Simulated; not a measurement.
# SiO2: the cost of one run

Method: DFT PBE, scalar-relativistic, plane waves, PAW.

1 further run of the same task is left out (it didn't finish).

## Step 1: The system as given

It takes space group I2_12_12_1 (No. 24, orthorhombic). The conventional cell has a = 4.249 Å, b = 4.665 Å, c = 15.514 Å, α = 90.00°, β = 90.00°, γ = 90.00°. Si (site symmetry 2) is surrounded by 4 O at 1.64 to 1.67 Å. Around Si (site symmetry 2) lie 4 O at 1.63 to 1.65 Å. Around O (site symmetry 1) lie 2 Si at 1.64 to 1.65 Å. O (site symmetry 2) has 2 Si at 1.67 Å in its first shell of neighbours. O (site symmetry 2) has 2 Si at 1.63 Å in its first shell of neighbours.

Structure file:

```cif
data_structure
_symmetry_space_group_name_H-M 'I2_12_12_1'
_symmetry_Int_Tables_number 24
_cell_length_a 4.2493
_cell_length_b 4.6649
_cell_length_c 15.5143
_cell_angle_alpha 90.000
_cell_angle_beta 90.000
_cell_angle_gamma 90.000
_cell_volume 307.54
loop_
_atom_site_label
_atom_site_type_symbol
_atom_site_symmetry_multiplicity
_atom_site_Wyckoff_symbol
_atom_site_fract_x
_atom_site_fract_y
_atom_site_fract_z
_atom_site_occupancy
Si1 Si 4 c 0.50000 0.25000 0.93701 1
Si2 Si 4 c 0.00000 0.75000 0.69007 1
O1 O 8 d 0.73777 0.41728 0.87050 1
O2 O 4 b 0.75000 0.07147 0.00000 1
O3 O 4 a 0.84279 0.00000 0.75000 1
```

The structure comes from the Materials Project (structure only).

(A quick probe on a coarse mesh, which set the mesh and smearing, is not shown.)

## Step 3: Full relaxation

File input.yaml:

```yaml
crystal:
  lattice:
    - [-2.124666, 2.332455, 7.757171]
    - [2.124666, -2.332455, 7.757171]
    - [2.124666, 2.332455, -7.757171]
  atoms:
    - { symbol: Si, position: [0.187006, 0.937006, 0.25] }
    - { symbol: Si, position: [0.440067, 0.190067, 0.25] }
    - { symbol: Si, position: [0.059933, 0.309933, 0.75] }
    - { symbol: Si, position: [0.312994, 0.562994, 0.75] }
    - { symbol: O, position: [0.287782, 0.108271, 0.655058] }
    - { symbol: O, position: [0.212218, 0.867276, 0.820489] }
    - { symbol: O, position: [0.546787, 0.391729, 0.679511] }
    - { symbol: O, position: [0.071472, 0.25, 0.321472] }
    - { symbol: O, position: [0.75, 0.092787, 0.342787] }
    - { symbol: O, position: [0.25, 0.407213, 0.157213] }
    - { symbol: O, position: [0.428528, 0.75, 0.178528] }
    - { symbol: O, position: [0.953213, 0.632724, 0.844942] }
basis:
  ecutwfc: 420
kpoints:
  mp_grid: { grid: [8, 8, 8] }
hamiltonian:
  xc: pbe
scf:
  occupations: { method: gaussian, width: 0.02 }
output:
  forces: true
  stress: true
  eigenvalues: true
  write_density: true
  write_potential: true
  elf: true
  volumetric_format: npy
relax:
  adjacent_minimum: "off"
  f_tol: 0.005
  max_steps: 80
  cell: { stress_tol: 0.05 }
```

Run with:

```sh
dft run input.yaml --threads 2 --pin off --max-ram 5120MiB --backend cpu --events-out ev --progress --plain --runs-dir out
```

Q: Estimate wall time and peak memory on 2 threads of Arm Neoverse V2, shared host.

About 3.5 min, with a peak of 0.75 GiB.
